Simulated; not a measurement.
# GaP: a line through an energy map

Aim: follow the energy of GaP (P6_3mc, No. 186; 4 atoms in the cell) along one coordinate, lattice constant a (and b), with the other held at lattice constant c = 6.394 Å.

Program: an electronic-structure code. Level of theory: DFT PBE, scalar-relativistic, plane waves, PAW. These are calculated values, not measurements.

21 further runs of the same task are left out: 1 that didn't finish, 20 set aside as unsound or not needed.

**1. Starting point**

The structure is hexagonal, space group P6_3mc (No. 186). Conventional cell: a = 3.881 Å, b = 3.881 Å, c = 6.394 Å, α = 90.00°, β = 90.00°, γ = 120.00°. Ga (site symmetry 3m) has 4 P at 2.38 to 2.39 Å as nearest neighbours. P (site symmetry 3m) is surrounded by 4 Ga at 2.38 to 2.39 Å.

Coordinates:

```
CELL_PARAMETERS angstrom
3.88149 0.00000 0.00000
-1.94075 3.36147 0.00000
0.00000 0.00000 6.39427
ATOMIC_POSITIONS crystal
Ga 0.66667 0.33333 0.49995
Ga 0.33333 0.66667 0.99995
P 0.66667 0.33333 0.87405
P 0.33333 0.66667 0.37405
```

It goes back to an entry of the Materials Project, which need not be the stable form.

This cell was relaxed beforehand with the same method: volume 20.86 Å³/atom, gap on the mesh 1.29 eV.

**2. Plan of the line**

The energy is mapped over the lattice constants a and c of the conventional cell.

- lattice constant a (and b): 7 values from 3.765 to 3.998 Å
- lattice constant c: 7 values from 5.627 to 7.162 Å

Nothing else is relaxed (fractional coordinates fixed). Energies count from the relaxed crystal. Points are written as (first, second).

**3. Grid point (3.765 Å, 6.394 Å)**

input.yaml

```yaml
crystal:
  lattice:
    - [3.765, 0.0, 0.0]
    - [-1.8825, 3.2605856452, 0.0]
    - [0.0, 0.0, 6.3942652649]
  atoms:
    - { symbol: Ga, position: [0.6666666667, 0.3333333333, 0.4999502684] }
    - { symbol: Ga, position: [0.3333333333, 0.6666666667, 0.9999502684] }
    - { symbol: P, position: [0.6666666667, 0.3333333333, 0.8740497316] }
    - { symbol: P, position: [0.3333333333, 0.6666666667, 0.3740497316] }
basis:
  ecutwfc: 420
kpoints:
  mp_grid: { grid: [9, 9, 4] }
hamiltonian:
  xc: pbe
  pseudopotentials: { kind: paw, paw: { folder: soft_1 } }
scf:
  occupations: { method: gaussian, width: 0.05 }
output:
  forces: true
  stress: true
  eigenvalues: true
```

Started as:

```
dft run input.yaml --threads 1 --pin off --max-ram 2048MiB --backend cpu --events-out ev --progress --plain --runs-dir out
```

Output:

```text
Warning: RAYON_NUM_THREADS=1 ignored (pool sized by the plan → 1); use --threads N
Engine: dft, aarch64-unknown-linux-gnu
Pseudopotentials: kind: paw
Pseudopotential: Ga, paw, valence charge 13, recommended cutoff 420 eV (normal), <dir>
Pseudopotential: P, paw, valence charge 5, recommended cutoff 420 eV (normal), <dir>
Functional definition: PBE
  parameter kappa = 0.804
  parameter beta = 0.06672455060314922
  exchange = pbe_x(kappa = kappa, mu = beta*pi^2/3)
  correlation = pbe_c(beta = beta)
Crystal: 4 atoms, lattice volume = 78.497 Å³
Basis set: ecut = 420 eV, 1557 PW (Γ), exchange–correlation on 54×54×90 points (8 copies of the dense FFT grid, shifted against one another)
Bands: 22, of which v1, the nominal top of the filled ones, is band 18 counted from 1 (17 counted from 0)
Symmetry: 12 space group operations
Space group: P63mc (ITA 186), of the structure as read, at distance tolerance 4.3e-5 Å
k-points: 36 of 324 (time reversal used)
Non-local potential: Ga, projectors of the file, l = 0: 2, l = 1: 2, l = 2: 3, l = 3: 1
Non-local potential: P, projectors of the file, l = 0: 2, l = 1: 2, l = 2: 1
PAW form: soft (Blöchl's): semilocal exchange-correlation on the pseudo side does not see the compensation charge
PAW one-centre angular grid: Ga, 590 points (default); XC on 64 Gauss nodes
PAW one-centre angular grid: P, 110 points (default); XC on 64 Gauss nodes
Initial density: superposition of atomic densities (chi_scale 0.1, normalization cell, long waves kept (reshape's long-wave potential 0.00 eV rms))
Initial wavefunctions: pseudopotential atomic-orbital guess
Functional: x = pbe(κ = 0.804, μ = 0.2195149727645171), c = pbe(β = 0.06672455060314922)
SCF iter   1: F=—  HF=-9079.309761 eV  |F-HF|=—  |Δ(HF+E_count)|=         —  Δρ=4.77e-2  dr2=1.47e0  ethr=3.10e-3  ⟨swp⟩=6.8  Hψ=4181  notcnv=0
preconditioner: auto → Resta (q_TF=auto, 2.396 Å⁻¹)  ε∞=4.3  [insulator: Δε(μ)=1.948 eV  Ē_g=13.858 eV  σ=0.050 eV  W_gap=1.00  n_scr=22 (ndim 8)  ℏωp=25.1 eV  f_vac=0.000  D(μ)=0.00/eV (n_scr^D=0)  ε∞_Penn≈4.3]
SCF iter   2: F=—  HF=-9079.043686 eV  |F-HF|=—  |Δ(HF+E_count)|=   2.66e-1  Δρ=2.73e-2  dr2=4.31e-1  ethr=3.10e-3  ⟨swp⟩=2.1  Hψ=1237  notcnv=0
SCF iter   3: F=—  HF=-9078.992692 eV  |F-HF|=—  |Δ(HF+E_count)|=   5.10e-2  Δρ=5.33e-3  dr2=2.36e-2  ethr=1.20e-3  ⟨swp⟩=3.0  Hψ=1590  notcnv=0
SCF iter   4: F=—  HF=-9078.979787 eV  |F-HF|=—  |Δ(HF+E_count)|=   1.29e-2  Δρ=2.32e-3  dr2=6.31e-3  ethr=6.55e-5  ⟨swp⟩=2.0  Hψ=1584  notcnv=0
SCF iter   5: F=—  HF=-9078.980311 eV  |F-HF|=—  |Δ(HF+E_count)|=   5.24e-4  Δρ=9.90e-4  dr2=9.20e-4  ethr=1.75e-5  ⟨swp⟩=2.0  Hψ=1544  notcnv=0
SCF iter   6: F=—  HF=-9078.981542 eV  |F-HF|=—  |Δ(HF+E_count)|=   1.23e-3  Δρ=1.34e-4  dr2=1.94e-5  ethr=2.56e-6  ⟨swp⟩=3.0  Hψ=1461  notcnv=0
SCF iter   7: F=—  HF=-9078.981603 eV  |F-HF|=—  |Δ(HF+E_count)|=   6.10e-5  Δρ=4.03e-5  dr2=1.16e-6  ethr=5.39e-8  ⟨swp⟩=2.2  Hψ=1207  notcnv=0
SCF iter   8: F=-9078.981607 eV  HF=-9078.981607 eV  |F-HF|=8.21e-8  |Δ(HF+E_count)|=   4.15e-6  Δρ=7.12e-6  dr2=3.55e-8  ethr=2.78e-10  ⟨swp⟩=5.9  Hψ=4393  notcnv=0
SCF 1 converged in 8 iterations: F = -9078.981607 eV  dr2 = 3.55e-8
SCF converged after 8 iterations
Free energy (F): -9078.981607 eV
Harris-Foulkes:  -9078.981607 eV  (|F-HF|=8.21e-8)
Internal energy: -9078.981607 eV  (E = F + TS)
E sigma→0 (E₀):  -9078.981607 eV
Fermi energy:    8.389934 eV
--- Per-component energies (eV) ---
  E_band       = -105.576862
  E_kinetic    = 363.799915
  E_local      = -3315.637265  (includes V_loc(G=0)·N_el)
  E_nonlocal   = -119.843196
  E_hartree    = 2016.708724
  E_xc         = -273.734740
  E_vxc        = -235.719597  (∫ρ·V_xc dr)
  E_paw        = -5100.578751  (= ΣΔE_a)
  E_vpaw       = -831.596118  (= ΣTr[D̂ρ^β])
  E_aug_tail   = -0.000400  (compensation charges beyond the density's cutoff)
  E_ewald      = -2649.695894
  E_smearing   = -0.000000  (= −TS)
  E_closure    = -0.000000  (closes the sum)
  Σ components = -9078.981607   (vs F -9078.981607, Δ=0.00e0)
--- Forces (eV/Å), atoms counted from 1 ---
  atom   1  Ga     0.00000000     0.00000000     0.30353526
  atom   2  Ga     0.00000000    -0.00000000     0.30353526
  atom   3  P     -0.00000000    -0.00000000    -0.30356028
  atom   4  P     -0.00000000     0.00000000    -0.30356028
  max |Σ_I F_I| component: 5.01e-5 eV/Å
--- Stress (GPa, compression-positive) ---
        7.588417       0.000000       0.000000
       -0.000000       7.588417      -0.000000
        0.000000       0.000000       1.373616
  P = ⅓ Tr σ = 5.5168 GPa (55.168 kbar)
--- Band table (eV; the first three rows and the last of 36) ---
  k-point 0: bands = ["-7.2079", "-7.1231", "-7.1231", "-7.1202", "-7.1087", "-7.1087", "-7.0244", "-7.0244", "-7.0048", "-7.0048", "-5.2742", "-3.2928", "0.6777", "6.4281", "6.4281", "7.3051", "7.6000", "7.6000", "9.3166", "9.5002", "11.3518", "11.3518"]
  k-point 1: bands = ["-7.1963", "-7.1348", "-7.1214", "-7.1214", "-7.1112", "-7.1112", "-7.0212", "-7.0212", "-7.0073", "-7.0073", "-5.0769", "-3.7527", "1.5112", "5.6263", "6.5679", "6.5679", "7.3851", "7.3851", "9.5013", "10.5820", "11.5560", "11.5560"]
  k-point 2: bands = ["-7.1670", "-7.1670", "-7.1167", "-7.1167", "-7.1167", "-7.1167", "-7.0139", "-7.0139", "-7.0139", "-7.0139", "-4.5202", "-4.5202", "3.3721", "3.3721", "6.9410", "6.9410", "6.9410", "6.9410", "10.0266", "10.0266", "12.0882", "12.0882"]
  k-point 35: bands = ["-7.2339", "-7.2339", "-7.0843", "-7.0843", "-7.0703", "-7.0703", "-7.0192", "-7.0192", "-7.0165", "-7.0165", "-2.2848", "-2.2848", "0.7333", "0.7333", "3.4080", "3.4080", "5.6771", "5.6771", "9.9220", "9.9220", "12.2048", "12.2048"]
```

Wall time 13 s (1 thread of Arm Neoverse N1, shared host); peak memory 0.31 GiB.

That is 28 meV/atom from the zero.

**4. The run at (3.804 Å, 6.394 Å)**

Changes to input.yaml since step 3:

```diff
@@ -2,4 +2,4 @@
   lattice:
-    - [3.765, 0.0, 0.0]
-    - [-1.8825, 3.2605856452, 0.0]
+    - [3.8039, 0.0, 0.0]
+    - [-1.90195, 3.2942740335, 0.0]
     - [0.0, 0.0, 6.3942652649]
```

Started as:

```
dft run input.yaml --threads 1 --pin off --max-ram 2048MiB --backend cpu --events-out ev --progress --plain --runs-dir out
```

Output:

```text
[... 33 lines left out ...]
SCF 1 converged in 8 iterations: F = -9079.044262 eV  dr2 = 3.34e-8
SCF converged after 8 iterations
Free energy (F): -9079.044262 eV
Harris-Foulkes:  -9079.044262 eV  (|F-HF|=7.83e-8)
Internal energy: -9079.044262 eV  (E = F + TS)
E sigma→0 (E₀):  -9079.044262 eV
Fermi energy:    8.104015 eV
--- Per-component energies (eV) ---
  E_band       = -113.216141
  E_kinetic    = 362.419584
  E_local      = -3342.815131  (includes V_loc(G=0)·N_el)
  E_nonlocal   = -120.024258
  E_hartree    = 2026.851765
  E_xc         = -273.068542
  E_vxc        = -234.840633  (∫ρ·V_xc dr)
  E_paw        = -5100.606223  (= ΣΔE_a)
  E_vpaw       = -831.660769  (= ΣTr[D̂ρ^β])
  E_aug_tail   = -0.000420  (compensation charges beyond the density's cutoff)
  E_ewald      = -2631.801038
  E_smearing   = -0.000000  (= −TS)
  E_closure    = -0.000000  (closes the sum)
  Σ components = -9079.044262   (vs F -9079.044262, Δ=0.00e0)
--- Forces (eV/Å), atoms counted from 1 ---
  atom   1  Ga     0.00000000     0.00000000     0.18812517
  atom   2  Ga     0.00000000    -0.00000000     0.18812517
  atom   3  P      0.00000000    -0.00000000    -0.18814514
  atom   4  P     -0.00000000     0.00000000    -0.18814514
  max |Σ_I F_I| component: 3.99e-5 eV/Å
--- Stress (GPa, compression-positive) ---
        4.779866      -0.000000       0.000000
        0.000000       4.779866       0.000000
        0.000000       0.000000       0.868881
  P = ⅓ Tr σ = 3.4762 GPa (34.762 kbar)
--- Band table (eV; the first three rows and the last of 36) ---
  k-point 0: bands = ["-7.4299", "-7.3478", "-7.3478", "-7.3473", "-7.3338", "-7.3338", "-7.2569", "-7.2569", "-7.2377", "-7.2377", "-5.3791", "-3.4049", "0.5237", "6.1399", "6.1399", "7.0755", "7.3192", "7.3192", "8.8877", "9.1452", "11.0436", "11.0436"]
  k-point 1: bands = ["-7.4188", "-7.3607", "-7.3462", "-7.3462", "-7.3363", "-7.3363", "-7.2537", "-7.2537", "-7.2401", "-7.2401", "-5.1835", "-3.8646", "1.3529", "5.4211", "6.2803", "6.2803", "7.1024", "7.1024", "9.0770", "10.1433", "11.2490", "11.2490"]
  k-point 2: bands = ["-7.3908", "-7.3908", "-7.3416", "-7.3416", "-7.3416", "-7.3416", "-7.2465", "-7.2465", "-7.2465", "-7.2465", "-4.6299", "-4.6299", "3.1974", "3.1974", "6.6554", "6.6554", "6.6554", "6.6554", "9.6134", "9.6134", "11.7849", "11.7849"]
  k-point 35: bands = ["-7.4506", "-7.4506", "-7.3116", "-7.3116", "-7.3017", "-7.3017", "-7.2514", "-7.2514", "-7.2491", "-7.2491", "-2.5047", "-2.5047", "0.5643", "0.5643", "3.2648", "3.2648", "5.4852", "5.4852", "9.6890", "9.6890", "12.0085", "12.0085"]
```

It took 12 s on 1 thread of Arm Neoverse N1, shared host; peak memory 0.31 GiB.

Energy on the map's scale: 12 meV/atom.

**5. Point (3.843 Å, 6.394 Å)**

Changes to input.yaml since step 4:

```diff
@@ -2,4 +2,4 @@
   lattice:
-    - [3.8039, 0.0, 0.0]
-    - [-1.90195, 3.2942740335, 0.0]
+    - [3.8427, 0.0, 0.0]
+    - [-1.92135, 3.3278758191, 0.0]
     - [0.0, 0.0, 6.3942652649]
```

Started as:

```
dft run input.yaml --threads 1 --pin off --max-ram 2048MiB --backend cpu --events-out ev --progress --plain --runs-dir out
```

Output:

```text
[... 33 lines left out ...]
SCF 1 converged in 8 iterations: F = -9079.080163 eV  dr2 = 3.17e-8
SCF converged after 8 iterations
Free energy (F): -9079.080163 eV
Harris-Foulkes:  -9079.080163 eV  (|F-HF|=7.47e-8)
Internal energy: -9079.080163 eV  (E = F + TS)
E sigma→0 (E₀):  -9079.080163 eV
Fermi energy:    7.763234 eV
--- Per-component energies (eV) ---
  E_band       = -120.656662
  E_kinetic    = 361.105307
  E_local      = -3369.753428  (includes V_loc(G=0)·N_el)
  E_nonlocal   = -120.208807
  E_hartree    = 2036.930958
  E_xc         = -272.431610
  E_vxc        = -233.998011  (∫ρ·V_xc dr)
  E_paw        = -5100.601751  (= ΣΔE_a)
  E_vpaw       = -831.664403  (= ΣTr[D̂ρ^β])
  E_aug_tail   = -0.000447  (compensation charges beyond the density's cutoff)
  E_ewald      = -2614.120384
  E_smearing   = -0.000000  (= −TS)
  E_closure    = -0.000000  (closes the sum)
  Σ components = -9079.080163   (vs F -9079.080163, Δ=0.00e0)
--- Forces (eV/Å), atoms counted from 1 ---
  atom   1  Ga     0.00000000    -0.00000000     0.08762527
  atom   2  Ga    -0.00000000     0.00000000     0.08762527
  atom   3  P      0.00000000     0.00000000    -0.08763907
  atom   4  P      0.00000000    -0.00000000    -0.08763907
  max |Σ_I F_I| component: 2.76e-5 eV/Å
--- Stress (GPa, compression-positive) ---
        2.272885       0.000000       0.000000
       -0.000000       2.272885       0.000000
        0.000000      -0.000000       0.426721
  P = ⅓ Tr σ = 1.6575 GPa (16.575 kbar)
--- Band table (eV; the first three rows and the last of 36) ---
  k-point 0: bands = ["-7.6476", "-7.5698", "-7.5680", "-7.5680", "-7.5544", "-7.5544", "-7.4841", "-7.4841", "-7.4654", "-7.4654", "-5.4814", "-3.5145", "0.3727", "5.8635", "5.8635", "6.8490", "7.0500", "7.0500", "8.4752", "8.7734", "10.7459", "10.7459"]
  k-point 1: bands = ["-7.6370", "-7.5821", "-7.5664", "-7.5664", "-7.5568", "-7.5568", "-7.4810", "-7.4810", "-7.4677", "-7.4677", "-5.2872", "-3.9739", "1.1968", "5.2156", "6.0045", "6.0045", "6.8314", "6.8314", "8.6691", "9.7191", "10.9524", "10.9524"]
  k-point 2: bands = ["-7.6103", "-7.6103", "-7.5620", "-7.5620", "-7.5620", "-7.5620", "-7.4739", "-7.4739", "-7.4739", "-7.4739", "-4.7367", "-4.7367", "3.0236", "3.0236", "6.3815", "6.3815", "6.3815", "6.3815", "9.2161", "9.2161", "11.4917", "11.4917"]
  k-point 35: bands = ["-7.6634", "-7.6634", "-7.5342", "-7.5342", "-7.5277", "-7.5277", "-7.4785", "-7.4785", "-7.4765", "-7.4765", "-2.7168", "-2.7168", "0.4010", "0.4010", "3.1265", "3.1265", "5.2998", "5.2998", "9.4613", "9.4613", "11.8166", "11.8166"]
```

Run time: 13 s. Hardware: 1 thread of Arm Neoverse N1, shared host; peak memory 0.31 GiB.

On the map this point reads 2.9 meV/atom.

**6. The run at (3.920 Å, 6.394 Å)**

Changes to input.yaml since step 5:

```diff
@@ -2,4 +2,4 @@
   lattice:
-    - [3.8427, 0.0, 0.0]
-    - [-1.92135, 3.3278758191, 0.0]
+    - [3.9203, 0.0, 0.0]
+    - [-1.96015, 3.3950793905, 0.0]
     - [0.0, 0.0, 6.3942652649]
```

Started as:

```
dft run input.yaml --threads 1 --pin off --max-ram 2048MiB --backend cpu --events-out ev --progress --plain --runs-dir out
```

Output:

```text
[... 33 lines left out ...]
SCF 1 converged in 8 iterations: F = -9079.081585 eV  dr2 = 3.19e-8
SCF converged after 8 iterations
Free energy (F): -9079.081585 eV
Harris-Foulkes:  -9079.081585 eV  (|F-HF|=7.24e-8)
Internal energy: -9079.081585 eV  (E = F + TS)
E sigma→0 (E₀):  -9079.081585 eV
Fermi energy:    7.119112 eV
--- Per-component energies (eV) ---
  E_band       = -135.022550
  E_kinetic    = 358.653209
  E_local      = -3423.118583  (includes V_loc(G=0)·N_el)
  E_nonlocal   = -120.588381
  E_hartree    = 2056.971999
  E_xc         = -271.236975
  E_vxc        = -232.410929  (∫ρ·V_xc dr)
  E_paw        = -5100.502558  (= ΣΔE_a)
  E_vpaw       = -831.501080  (= ΣTr[D̂ρ^β])
  E_aug_tail   = -0.000452  (compensation charges beyond the density's cutoff)
  E_ewald      = -2579.259844
  E_smearing   = -0.000000  (= −TS)
  E_closure    = -0.000000  (closes the sum)
  Σ components = -9079.081585   (vs F -9079.081585, Δ=0.00e0)
--- Forces (eV/Å), atoms counted from 1 ---
  atom   1  Ga     0.00000000    -0.00000000    -0.07509725
  atom   2  Ga    -0.00000000     0.00000000    -0.07509725
  atom   3  P     -0.00000000     0.00000000     0.07508964
  atom   4  P      0.00000000    -0.00000000     0.07508964
  max |Σ_I F_I| component: 1.52e-5 eV/Å
--- Stress (GPa, compression-positive) ---
       -1.956897       0.000000       0.000000
        0.000000      -1.956897      -0.000000
        0.000000       0.000000      -0.301093
  P = ⅓ Tr σ = -1.4050 GPa (-14.050 kbar)
--- Band table (eV; the first three rows and the last of 36) ---
  k-point 0: bands = ["-8.0721", "-8.0027", "-7.9966", "-7.9966", "-7.9839", "-7.9839", "-7.9252", "-7.9252", "-7.9072", "-7.9072", "-5.6789", "-3.7283", "0.0778", "5.3415", "5.3415", "6.4040", "6.5421", "6.5421", "7.6946", "8.0067", "10.1779", "10.1779"]
  k-point 1: bands = ["-8.0623", "-8.0132", "-7.9952", "-7.9952", "-7.9862", "-7.9862", "-7.9221", "-7.9221", "-7.9094", "-7.9094", "-5.4875", "-4.1860", "0.8900", "4.8015", "5.4837", "5.4837", "6.3200", "6.3200", "7.8978", "8.9147", "10.3862", "10.3862"]
  k-point 2: bands = ["-8.0381", "-8.0381", "-7.9911", "-7.9911", "-7.9911", "-7.9911", "-7.9153", "-7.9153", "-7.9153", "-7.9153", "-4.9432", "-4.9432", "2.6770", "2.6770", "5.8644", "5.8644", "5.8644", "5.8644", "8.4653", "8.4653", "10.9315", "10.9315"]
  k-point 35: bands = ["-8.0793", "-8.0793", "-7.9670", "-7.9670", "-7.9661", "-7.9661", "-7.9195", "-7.9195", "-7.9178", "-7.9178", "-3.1203", "-3.1203", "0.0891", "0.0891", "2.8628", "2.8628", "4.9455", "4.9455", "9.0183", "9.0183", "11.4437", "11.4437"]
```

Run time: 13 s. Hardware: 1 thread of Arm Neoverse N1, shared host; peak memory 0.32 GiB.

On the map this point reads 2.6 meV/atom.

[end of part 1 of 2]
